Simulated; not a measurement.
**Ba (P4/mmm): supercell folding check**

Wanted for Ba (P4/mmm): a supercell folding check.

Computed with an electronic-structure code, driven from Python. Level of theory: DFT r2SCAN, plane waves, PAW.

## Step 1: The structure

It takes space group P4/mmm (No. 123, tetragonal). The conventional cell has a = 4.000 Å, b = 4.000 Å, c = 3.606 Å, α = 90.00°, β = 90.00°, γ = 90.00°. Ba (site symmetry 4/mmm) is surrounded by 6 Ba at 3.61 to 4.00 Å.

ba.extxyz, read by the script:

```xyz
1
Lattice="3.99965 0.0 0.0 0.0 3.99965 0.0 0.0 0.0 3.605539" Properties=species:S:1:pos:R:3 pbc="T T T"
Ba    1.99982500    1.99982500    1.80276950
```

## Step 2: Script

Input file run_fold.py:

```python
"""A supercell of Ba must give the energy of the small cell."""

import dft as az


def main() -> None:
    system = az.Crystal.from_extxyz("ba.extxyz")

    # the mesh shrinks as the cell grows, so that all cells sample the same points
    mesh = (4, 4, 4)
    rows = []
    for repeats in [(1, 1, 1), (1, 2, 1), (2, 2, 1)]:
        job = (
            system.supercell(*repeats).calculation()
            .occupations(az.OccupationsMethod.METHFESSEL_PAXTON)
            .functional(az.Functional.R2SCAN)
            .kpoints(*(k // n for k, n in zip(mesh, repeats)))  # sampling of the Brillouin zone
        )
        rep = job.run(threads=1).report
        n = len(rep["lattice"]["sites"])
        rows.append((repeats, n, rep["free_energy_ev"] / n, rep["fermi_energy_ev"], rep["n_kpoints"], rep["n_symmetry_ops"]))
    for row in rows:
        print("; ".join(f"{name} = {round(v, 4) if isinstance(v, float) else v}" for name, v in zip(["repeats", "atoms", "F/atom eV", "Fermi level eV", "k-points", "symmetry operations"], row)))


if __name__ == "__main__":
    main()
```

## Step 3: Launch

Run with:

```
python run_fold.py
```

Standard output:

```text
DeckWarning: basis.ecutwfc = 500 eV, auto-derived from the records' recommended cutoffs: set by Ba (their level for a meta-GGA)
repeats = (1, 1, 1); atoms = 1; F/atom eV = -5964.1693; Fermi level eV = 6.3335; k-points = 18; symmetry operations = 16
repeats = (1, 2, 1); atoms = 2; F/atom eV = -5964.1693; Fermi level eV = 6.3335; k-points = 18; symmetry operations = 16
repeats = (2, 2, 1); atoms = 4; F/atom eV = -5964.1693; Fermi level eV = 6.3335; k-points = 9; symmetry operations = 64
```

(Warnings from the package without file and line.)

Run time: 12 s. Hardware: 1 thread of Arm Neoverse V2, shared host; peak memory 0.79 GiB.

## Step 4: What the script built

Run 3 starts from these 4 atoms:

```xyz
4
Lattice="7.999 0.000 0.000 0.000 7.999 0.000 0.000 0.000 3.606" Properties=species:S:1:pos:R:3 pbc="T T T"
Ba    2.000    2.000    1.803
Ba    2.000    5.999    1.803
Ba    5.999    2.000    1.803
Ba    5.999    5.999    1.803
```

## Step 5: The runs side by side

From the records of these 3 runs:

| run | system | k mesh | energy from run 2 (meV/atom) | SCF cycles | CPU time (s) |
| --- | --- | --- | --- | --- | --- |
| 1 | Ba (1 atom) | [4, 4, 4] | 0.00 | 6 | 1.6 |
| 2 | Ba (2 atoms) | [4, 2, 4] | 0.00 | 6 | 3.9 |
| 3 | Ba (4 atoms) | [2, 2, 4] | 0.00 | 7 | 6 |

Energies are free energies F = E - TS of the smeared occupations. 

## Step 6: Outcome

```
                   quantity      value
              runs compared          3
largest difference per atom  0.000 meV
```

What this shows: Cells and meshes that sample the same points give the same energy per atom. Reading the output:
- This isn't the structure that Ba takes at ambient conditions.
- The count of operations in a supercell holds its pure translations too, and an uneven repeat lowers the point group.
